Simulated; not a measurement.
# GaAsH₂ (triplet): PBE, r2SCAN, PBE0, B3LYP, r2SCANh, wB97M-V over vertical spin and charge gaps, cc-pVDZ, part 2 of 3

Gaussian basis; cc-pVDZ, all electrons in the functionals. The steps go on from the part before.

### 13 PBE0, charge 0, singlet

Input file in.yaml:

```yaml
crystal:
  periodic: [false, false, false]
  atoms:
    - {symbol: Ga, position_ang: [0.000000, 0.000000, 1.226035]}
    - {symbol: As, position_ang: [0.000000, 0.000000, -1.195022]}
    - {symbol: H, position_ang: [0.000000, 1.363635, 2.009104]}
    - {symbol: H, position_ang: [0.000000, -1.363635, 2.009104]}
basis:
  gaussian: {orbitals: cc-pVDZ}
magnetization: {spin_polarized: true, initial_magnetization: 0}
hamiltonian: {xc: {name: PBE0}}
output: {forces: true, orbitals: {seedname: orbitals}}
```

The run is started by

```sh
> dft run in.yaml --threads 1 --pin off --events-out ev --progress --plain --max-ram 4096MiB --backend cpu
```

The log of the run:

```text
Functional definition: PBE0
  name "PBE0"
  cite "Adamo & Barone, J. Chem. Phys. 110, 6158 (1999) doi:10.1063/1.478522"
  cite "Perdew, Burke & Ernzerhof, Phys. Rev. Lett. 77, 3865 (1996) doi:10.1103/PhysRevLett.77.3865"
  parent pbe
  parameter a = 0.25
  parameter kappa = 0.804
  parameter beta = 0.06672455060314922
  exchange = (1 - a)*pbe_x(kappa = kappa, mu = beta*pi^2/3) + a*exact_x
  correlation = pbe_c(beta = beta)
734 factors; integrals over basis functions are off by at most 8.1e-4 eV
mean field evaluation 1: about -113233.3823 eV, gradient 6.5e0 eV
mean field evaluation 2: about -113233.5410 eV, gradient 4.0e0 eV
mean field evaluation 4: about -113233.7105 eV, gradient 3.3e-1 eV
mean field evaluation 8: about -113233.7187 eV, gradient 1.6e-2 eV
mean field evaluation 16: about -113233.8460 eV, gradient 8.1e-1 eV
mean field evaluation 32: about -113234.3228 eV, gradient 2.2e-5 eV
mean field evaluation 64: about -113234.2852 eV, gradient 2.5e-6 eV
mean field -113234.32283892 eV, -4161.2846113494 hartree, gradient 2.3e-6 eV, S^2 0.958556; 9 other end points of the search recorded, 0 dependent functions left out
the calculation of the forces begins
reference -113234.32286419 eV, -4161.2846122782 hartree; 33, 33 occupied and 31, 31 virtual orbitals, 734 factors
Total energy: -113234.32286419 eV, -4161.2846122782 hartree
Atom 0 at     0.000000     0.000000     1.226035 Å, force     0.000000     0.000000    -0.177874 eV/Å
Atom 1 at     0.000000     0.000000    -1.195022 Å, force    -0.000000    -0.000000     0.189114 eV/Å
Atom 2 at     0.000000     1.363635     2.009104 Å, force    -0.000000     0.030882    -0.005620 eV/Å
Atom 3 at     0.000000    -1.363635     2.009104 Å, force     0.000000    -0.030882    -0.005620 eV/Å
Dipole moment:     0.000000     0.000000     0.054054 e Å
```

It took 18 s on 1 thread of AMD EPYC 7R13, shared host.

From the report: ⟨S²⟩ of the determinant 0.959 (pure singlet: 0.00). The determinant of PBE0 (⟨S²⟩ 0.96) is far from a pure spin state, so its energy mixes those of several spin states; that is harmless only where they are near-degenerate.

From charge 0, triplet: +7.0 kcal/mol.

The fields below are evaluated on a grid from the run's orbitals.

Frontier orbitals at PBE0/cc-pVDZ (alpha spin), with the share of their density that lies nearest to each atom:

```csv
orbital,energy (eV),lies on
HOMO-1,-7.27,"As2 62 %; Ga1 20 %; H3, H4 about 9 % each"
HOMO,-6.69,As2 88 %; Ga1 6 %
LUMO,-3.60,As2 83 %; Ga1 10 %
```

ELF in a plane through or near 4 of the atoms.

Values, 10 rows by 14 columns:
```
0.00 0.00 0.00 0.00 0.00 0.00 0.00 0.00 0.00 0.00 0.00 0.00 0.00 0.00
0.00 0.00 0.00 0.00 0.00 0.00 0.00 0.06 0.32 0.14 0.00 0.00 0.00 0.00
0.00 0.00 0.03 0.07 0.05 0.02 0.02 0.76 1.00 0.98 0.45 0.00 0.00 0.00
0.00 0.16 0.52 0.62 0.44 0.25 0.20 0.86 1.00 1.00 0.89 0.03 0.00 0.00
0.04 0.56 0.85 0.26 0.21 0.63 0.27 0.38 0.31 0.79 0.28 0.01 0.00 0.00
0.06 0.64 0.83 0.53 0.60 0.55 0.18 0.59 0.27 0.32 0.07 0.00 0.00 0.00
0.01 0.38 0.78 0.63 0.45 0.54 0.33 0.40 0.96 1.00 0.74 0.02 0.00 0.00
0.00 0.03 0.20 0.28 0.19 0.08 0.07 0.90 1.00 1.00 0.82 0.01 0.00 0.00
0.00 0.00 0.00 0.02 0.01 0.01 0.01 0.48 0.95 0.86 0.14 0.00 0.00 0.00
0.00 0.00 0.00 0.00 0.00 0.00 0.00 0.00 0.01 0.00 0.00 0.00 0.00 0.00
```
The map spans 9.6 Å across and 7.9 Å up, centred on the molecule. Atoms in the plane (x, y in Å): Ga1 (0.2, 0.0), As2 (-2.2, 0.0), H3 (1.0, 1.4), H4 (1.0, -1.4).

On the surface of density 0.002 e/bohr³ the electrostatic potential runs from -0.21 V near As2 to 2.31 V near Ga1.

The spin density lies nearest to As2 93 % (both signs).

### 14 PBE0, charge 0, quintet

Edit in.yaml of step 13 so:

```diff
@@ -9,4 +9,4 @@
   gaussian: {orbitals: cc-pVDZ}
-magnetization: {spin_polarized: true, initial_magnetization: 0}
+magnetization: {spin_polarized: true, initial_magnetization: 4}
 hamiltonian: {xc: {name: PBE0}}
-output: {forces: true, orbitals: {seedname: orbitals}}
+output: {orbitals: {seedname: orbitals}}
```

Launched as before.

The log of the run, cut to the lines that bear on the results:

```text
Functional definition: PBE0
  name "PBE0"
  cite "Adamo & Barone, J. Chem. Phys. 110, 6158 (1999) doi:10.1063/1.478522"
  cite "Perdew, Burke & Ernzerhof, Phys. Rev. Lett. 77, 3865 (1996) doi:10.1103/PhysRevLett.77.3865"
  parent pbe
[...]
734 factors; integrals over basis functions are off by at most 8.1e-4 eV
[...]
mean field -113230.92286747 eV, -4161.1596647036 hartree, gradient 2.7e-5 eV, S^2 6.002546; 2 other end points of the search recorded, 0 dependent functions left out
reference -113230.92289599 eV, -4161.1596657515 hartree; 35, 31 occupied and 29, 33 virtual orbitals, 734 factors
Total energy: -113230.92289599 eV, -4161.1596657515 hartree
```

It took 3.7 s on 1 thread of AMD EPYC 7R13, shared host.

From the report: ⟨S²⟩ of the determinant 6.003 (pure quintet: 6.00).

From charge 0, triplet: +85.4 kcal/mol.

### 15 PBE0, charge 1, doublet

Edit in.yaml of step 14 so:

```diff
@@ -9,3 +9,4 @@
   gaussian: {orbitals: cc-pVDZ}
-magnetization: {spin_polarized: true, initial_magnetization: 4}
+total_charge: 1
+magnetization: {spin_polarized: true, initial_magnetization: 1}
 hamiltonian: {xc: {name: PBE0}}
```

Launched as before.

The log of the run, cut to the lines that bear on the results:

```text
Functional definition: PBE0
  name "PBE0"
  cite "Adamo & Barone, J. Chem. Phys. 110, 6158 (1999) doi:10.1063/1.478522"
  cite "Perdew, Burke & Ernzerhof, Phys. Rev. Lett. 77, 3865 (1996) doi:10.1103/PhysRevLett.77.3865"
  parent pbe
[...]
734 factors; integrals over basis functions are off by at most 8.1e-4 eV
[...]
mean field -113225.62387488 eV, -4160.9649303175 hartree, gradient 2.2e-5 eV, S^2 0.980736; 7 other end points of the search recorded, 0 dependent functions left out
reference -113225.62390216 eV, -4160.9649313200 hartree; 33, 32 occupied and 31, 32 virtual orbitals, 734 factors
Total energy: -113225.62390216 eV, -4160.9649313200 hartree
```

It took 9.5 s on 1 thread of AMD EPYC 7R13, shared host.

From the report: ⟨S²⟩ of the determinant 0.981 (pure doublet: 0.75).

From charge 0, triplet: +207.6 kcal/mol.

Orbitals, density, ELF and potential are computed afterwards from the orbital file.

Frontier orbitals at PBE0/cc-pVDZ (alpha spin), with the share of their density that lies nearest to each atom:

```csv
orbital,energy (eV),lies on
HOMO-1,-13.95,As2 59 %; H4 22 %; Ga1 16 %
HOMO,-13.84,As2 94 %
LUMO,-11.06,As2 84 %; H3 10 %
```

ELF in a plane through or near 4 of the atoms.

Values, 10 rows by 14 columns:
```
0.00 0.00 0.00 0.00 0.00 0.00 0.00 0.00 0.00 0.00 0.00 0.00 0.00 0.00
0.00 0.00 0.00 0.00 0.00 0.00 0.00 0.04 0.14 0.04 0.00 0.00 0.00 0.00
0.00 0.00 0.00 0.00 0.00 0.01 0.06 0.81 0.99 0.97 0.24 0.00 0.00 0.00
0.00 0.10 0.35 0.30 0.13 0.19 0.35 0.90 1.00 1.00 0.80 0.01 0.00 0.00
0.03 0.61 0.89 0.25 0.20 0.67 0.27 0.38 0.32 0.76 0.20 0.00 0.00 0.00
0.05 0.73 0.88 0.53 0.59 0.62 0.17 0.59 0.27 0.31 0.05 0.00 0.00 0.00
0.01 0.34 0.78 0.47 0.26 0.54 0.38 0.45 0.96 0.99 0.66 0.01 0.00 0.00
0.00 0.01 0.05 0.05 0.03 0.05 0.16 0.95 1.00 1.00 0.67 0.00 0.00 0.00
0.00 0.00 0.00 0.00 0.00 0.00 0.02 0.50 0.91 0.71 0.05 0.00 0.00 0.00
0.00 0.00 0.00 0.00 0.00 0.00 0.00 0.00 0.00 0.00 0.00 0.00 0.00 0.00
```
The map spans 9.6 Å across and 7.9 Å up, centred on the molecule. Atoms in the plane (x, y in Å): Ga1 (0.2, 0.0), As2 (-2.2, 0.0), H3 (1.0, 1.4), H4 (1.0, -1.4).

On the surface of density 0.002 e/bohr³ the electrostatic potential runs from 4.34 to 7.94 V.

The spin density lies nearest to As2 84 %; H3 7 % (beta excess).

### 16 PBE0, charge 1, quartet

Edit in.yaml of step 15 so:

```diff
@@ -10,3 +10,3 @@
 total_charge: 1
-magnetization: {spin_polarized: true, initial_magnetization: 1}
+magnetization: {spin_polarized: true, initial_magnetization: 3}
 hamiltonian: {xc: {name: PBE0}}
```

Same command.

The log of the run, cut to the lines that bear on the results:

```text
Functional definition: PBE0
  name "PBE0"
  cite "Adamo & Barone, J. Chem. Phys. 110, 6158 (1999) doi:10.1063/1.478522"
  cite "Perdew, Burke & Ernzerhof, Phys. Rev. Lett. 77, 3865 (1996) doi:10.1103/PhysRevLett.77.3865"
  parent pbe
[...]
734 factors; integrals over basis functions are off by at most 8.1e-4 eV
[...]
mean field -113225.49737013 eV, -4160.9602813536 hartree, gradient 2.7e-5 eV, S^2 3.753211; 0 other end points of the search recorded, 0 dependent functions left out
reference -113225.49739845 eV, -4160.9602823944 hartree; 34, 31 occupied and 30, 33 virtual orbitals, 734 factors
Total energy: -113225.49739845 eV, -4160.9602823944 hartree
```

It took 3.7 s on 1 thread of AMD EPYC 7R13, shared host.

From the report: ⟨S²⟩ of the determinant 3.753 (pure quartet: 3.75).

From charge 0, triplet: +210.5 kcal/mol.

### 17 B3LYP, charge 0, triplet

Edit in.yaml of step 16 so:

```diff
@@ -9,5 +9,3 @@
   gaussian: {orbitals: cc-pVDZ}
-total_charge: 1
-magnetization: {spin_polarized: true, initial_magnetization: 3}
-hamiltonian: {xc: {name: PBE0}}
-output: {orbitals: {seedname: orbitals}}
+magnetization: {spin_polarized: true, initial_magnetization: 2}
+hamiltonian: {xc: {name: B3LYP}}
```

Same command.

The log of the run, cut to the lines that bear on the results:

```text
Functional definition: B3LYP
  name "B3LYP"
  cite "Stephens, Devlin, Chabalowski & Frisch, J. Phys. Chem. 98, 11623 (1994) doi:10.1021/j100096a001"
  cite "Becke, Phys. Rev. A 38, 3098 (1988) doi:10.1103/PhysRevA.38.3098"
  cite "Lee, Yang & Parr, Phys. Rev. B 37, 785 (1988) doi:10.1103/PhysRevB.37.785"
  cite "Vosko, Wilk & Nusair, Can. J. Phys. 58, 1200 (1980) doi:10.1139/p80-159"
[...]
734 factors; integrals over basis functions are off by at most 8.1e-4 eV
[...]
mean field -113251.46290610 eV, -4161.9144972007 hartree, gradient 6.1e-5 eV, S^2 2.003338; 1 other end points of the search recorded, 0 dependent functions left out
reference -113251.46312112 eV, -4161.9145051025 hartree; 34, 32 occupied and 30, 32 virtual orbitals, 734 factors
Total energy: -113251.46312112 eV, -4161.9145051025 hartree
```

It took 3.2 s on 1 thread of AMD EPYC 7R13, shared host.

From the report: ⟨S²⟩ of the determinant 2.003 (pure triplet: 2.00).

### 18 B3LYP, charge 0, singlet

Edit in.yaml of step 17 so:

```diff
@@ -9,3 +9,3 @@
   gaussian: {orbitals: cc-pVDZ}
-magnetization: {spin_polarized: true, initial_magnetization: 2}
+magnetization: {spin_polarized: true, initial_magnetization: 0}
 hamiltonian: {xc: {name: B3LYP}}
```

Same command.

The log of the run, cut to the lines that bear on the results:

```text
Functional definition: B3LYP
  name "B3LYP"
  cite "Stephens, Devlin, Chabalowski & Frisch, J. Phys. Chem. 98, 11623 (1994) doi:10.1021/j100096a001"
  cite "Becke, Phys. Rev. A 38, 3098 (1988) doi:10.1103/PhysRevA.38.3098"
  cite "Lee, Yang & Parr, Phys. Rev. B 37, 785 (1988) doi:10.1103/PhysRevB.37.785"
  cite "Vosko, Wilk & Nusair, Can. J. Phys. 58, 1200 (1980) doi:10.1139/p80-159"
[...]
734 factors; integrals over basis functions are off by at most 8.1e-4 eV
[...]
mean field -113251.24454940 eV, -4161.9064727397 hartree, gradient 6.2e-6 eV, S^2 0.943670; 8 other end points of the search recorded, 0 dependent functions left out
reference -113251.24476375 eV, -4161.9064806169 hartree; 33, 33 occupied and 31, 31 virtual orbitals, 734 factors
Total energy: -113251.24476375 eV, -4161.9064806169 hartree
```

Run time: 18 s. Hardware: 1 thread of AMD EPYC 7R13, shared host.

From the report: ⟨S²⟩ of the determinant 0.944 (pure singlet: 0.00). The determinant of B3LYP (⟨S²⟩ 0.94) is far from a pure spin state, so its energy mixes those of several spin states; that is harmless only where they are near-degenerate.

From charge 0, triplet: +5.0 kcal/mol.

### 19 B3LYP, charge 0, quintet

Edit in.yaml of step 18 so:

```diff
@@ -9,3 +9,3 @@
   gaussian: {orbitals: cc-pVDZ}
-magnetization: {spin_polarized: true, initial_magnetization: 0}
+magnetization: {spin_polarized: true, initial_magnetization: 4}
 hamiltonian: {xc: {name: B3LYP}}
```

Same command.

The log of the run, cut to the lines that bear on the results:

```text
Functional definition: B3LYP
  name "B3LYP"
  cite "Stephens, Devlin, Chabalowski & Frisch, J. Phys. Chem. 98, 11623 (1994) doi:10.1021/j100096a001"
  cite "Becke, Phys. Rev. A 38, 3098 (1988) doi:10.1103/PhysRevA.38.3098"
  cite "Lee, Yang & Parr, Phys. Rev. B 37, 785 (1988) doi:10.1103/PhysRevB.37.785"
  cite "Vosko, Wilk & Nusair, Can. J. Phys. 58, 1200 (1980) doi:10.1139/p80-159"
[...]
734 factors; integrals over basis functions are off by at most 8.1e-4 eV
[...]
mean field -113247.63807211 eV, -4161.7739371441 hartree, gradient 4.3e-5 eV, S^2 6.002155; 2 other end points of the search recorded, 0 dependent functions left out
reference -113247.63829233 eV, -4161.7739452369 hartree; 35, 31 occupied and 29, 33 virtual orbitals, 734 factors
Total energy: -113247.63829233 eV, -4161.7739452369 hartree
```

Wall time 4.1 s (1 thread of AMD EPYC 7R13, shared host).

From the report: ⟨S²⟩ of the determinant 6.002 (pure quintet: 6.00).

From charge 0, triplet: +88.2 kcal/mol.

### 20 B3LYP, charge 1, doublet

Edit in.yaml of step 19 so:

```diff
@@ -9,3 +9,4 @@
   gaussian: {orbitals: cc-pVDZ}
-magnetization: {spin_polarized: true, initial_magnetization: 4}
+total_charge: 1
+magnetization: {spin_polarized: true, initial_magnetization: 1}
 hamiltonian: {xc: {name: B3LYP}}
```

The command is unchanged.

The log of the run, cut to the lines that bear on the results:

```text
Functional definition: B3LYP
  name "B3LYP"
  cite "Stephens, Devlin, Chabalowski & Frisch, J. Phys. Chem. 98, 11623 (1994) doi:10.1021/j100096a001"
  cite "Becke, Phys. Rev. A 38, 3098 (1988) doi:10.1103/PhysRevA.38.3098"
  cite "Lee, Yang & Parr, Phys. Rev. B 37, 785 (1988) doi:10.1103/PhysRevB.37.785"
  cite "Vosko, Wilk & Nusair, Can. J. Phys. 58, 1200 (1980) doi:10.1139/p80-159"
[...]
734 factors; integrals over basis functions are off by at most 8.1e-4 eV
[...]
mean field -113242.57241103 eV, -4161.5877775331 hartree, gradient 1.1e-5 eV, S^2 0.874060; 7 other end points of the search recorded, 0 dependent functions left out
reference -113242.57263329 eV, -4161.5877857006 hartree; 33, 32 occupied and 31, 32 virtual orbitals, 734 factors
Total energy: -113242.57263329 eV, -4161.5877857006 hartree
```

Wall time 11 s (1 thread of AMD EPYC 7R13, shared host).

From the report: ⟨S²⟩ of the determinant 0.874 (pure doublet: 0.75).

From charge 0, triplet: +205.0 kcal/mol.

### 21 B3LYP, charge 1, quartet

Edit in.yaml of step 20 so:

```diff
@@ -10,3 +10,3 @@
 total_charge: 1
-magnetization: {spin_polarized: true, initial_magnetization: 1}
+magnetization: {spin_polarized: true, initial_magnetization: 3}
 hamiltonian: {xc: {name: B3LYP}}
```

The command is unchanged.

The log of the run, cut to the lines that bear on the results:

```text
Functional definition: B3LYP
  name "B3LYP"
  cite "Stephens, Devlin, Chabalowski & Frisch, J. Phys. Chem. 98, 11623 (1994) doi:10.1021/j100096a001"
  cite "Becke, Phys. Rev. A 38, 3098 (1988) doi:10.1103/PhysRevA.38.3098"
  cite "Lee, Yang & Parr, Phys. Rev. B 37, 785 (1988) doi:10.1103/PhysRevB.37.785"
  cite "Vosko, Wilk & Nusair, Can. J. Phys. 58, 1200 (1980) doi:10.1139/p80-159"
[...]
734 factors; integrals over basis functions are off by at most 8.1e-4 eV
[...]
mean field -113242.27083516 eV, -4161.5766948241 hartree, gradient 7.0e-5 eV, S^2 3.753233; 1 other end points of the search recorded, 0 dependent functions left out
reference -113242.27105840 eV, -4161.5767030281 hartree; 34, 31 occupied and 30, 33 virtual orbitals, 734 factors
Total energy: -113242.27105840 eV, -4161.5767030281 hartree
```

Wall time 3.1 s (1 thread of AMD EPYC 7R13, shared host).

From the report: ⟨S²⟩ of the determinant 3.753 (pure quartet: 3.75).

From charge 0, triplet: +212.0 kcal/mol.

### 22 r2SCANh, charge 0, triplet

Edit in.yaml of step 21 so:

```diff
@@ -9,4 +9,3 @@
   gaussian: {orbitals: cc-pVDZ}
-total_charge: 1
-magnetization: {spin_polarized: true, initial_magnetization: 3}
-hamiltonian: {xc: {name: B3LYP}}
+magnetization: {spin_polarized: true, initial_magnetization: 2}
+hamiltonian: {xc: {name: r2SCANh}}
```

The command is unchanged.

The log of the run, cut to the lines that bear on the results:

```text
Functional definition: r2SCANh
  name "r2SCANh"
  cite "Bursch, Neugebauer, Ehlert & Grimme, J. Chem. Phys. 156, 134105 (2022) doi:10.1063/5.0086040"
  cite "Furness, Kaplan, Ning, Perdew & Sun, J. Phys. Chem. Lett. 11, 8208 (2020) doi:10.1021/acs.jpclett.0c02405"
  cite "Furness, Kaplan, Ning, Perdew & Sun, J. Phys. Chem. Lett. 11, 9248 (2020) doi:10.1021/acs.jpclett.0c03077"
  parent r2scan
[...]
734 factors; integrals over basis functions are off by at most 8.1e-4 eV
[...]
mean field -113247.87218935 eV, -4161.7825407939 hartree, gradient 2.8e-5 eV, S^2 2.007383; 0 other end points of the search recorded, 0 dependent functions left out
reference -113247.87220115 eV, -4161.7825412274 hartree; 34, 32 occupied and 30, 32 virtual orbitals, 734 factors
Total energy: -113247.87220115 eV, -4161.7825412274 hartree
```

Run time: 5.5 s. Hardware: 1 thread of AMD EPYC 7R13, shared host.

From the report: ⟨S²⟩ of the determinant 2.007 (pure triplet: 2.00).

### 23 r2SCANh, charge 1, doublet

Edit in.yaml of step 22 so:

```diff
@@ -9,3 +9,4 @@
   gaussian: {orbitals: cc-pVDZ}
-magnetization: {spin_polarized: true, initial_magnetization: 2}
+total_charge: 1
+magnetization: {spin_polarized: true, initial_magnetization: 1}
 hamiltonian: {xc: {name: r2SCANh}}
```

The command is unchanged.

The log of the run, cut to the lines that bear on the results:

```text
Functional definition: r2SCANh
  name "r2SCANh"
  cite "Bursch, Neugebauer, Ehlert & Grimme, J. Chem. Phys. 156, 134105 (2022) doi:10.1063/5.0086040"
  cite "Furness, Kaplan, Ning, Perdew & Sun, J. Phys. Chem. Lett. 11, 8208 (2020) doi:10.1021/acs.jpclett.0c02405"
  cite "Furness, Kaplan, Ning, Perdew & Sun, J. Phys. Chem. Lett. 11, 9248 (2020) doi:10.1021/acs.jpclett.0c03077"
  parent r2scan
[...]
734 factors; integrals over basis functions are off by at most 8.1e-4 eV
[...]
mean field -113238.80445003 eV, -4161.4493075201 hartree, gradient 4.1e-6 eV, S^2 1.181711; 14 other end points of the search recorded, 0 dependent functions left out
reference -113238.80446194 eV, -4161.4493079579 hartree; 33, 32 occupied and 31, 32 virtual orbitals, 734 factors
Total energy: -113238.80446194 eV, -4161.4493079579 hartree
```

It took 50 s on 1 thread of AMD EPYC 7R13, shared host; peak memory 0.28 GiB.

From the report: ⟨S²⟩ of the determinant 1.182 (pure doublet: 0.75).

From charge 0, triplet: +209.1 kcal/mol.

(Continued in part 3 of 3.)
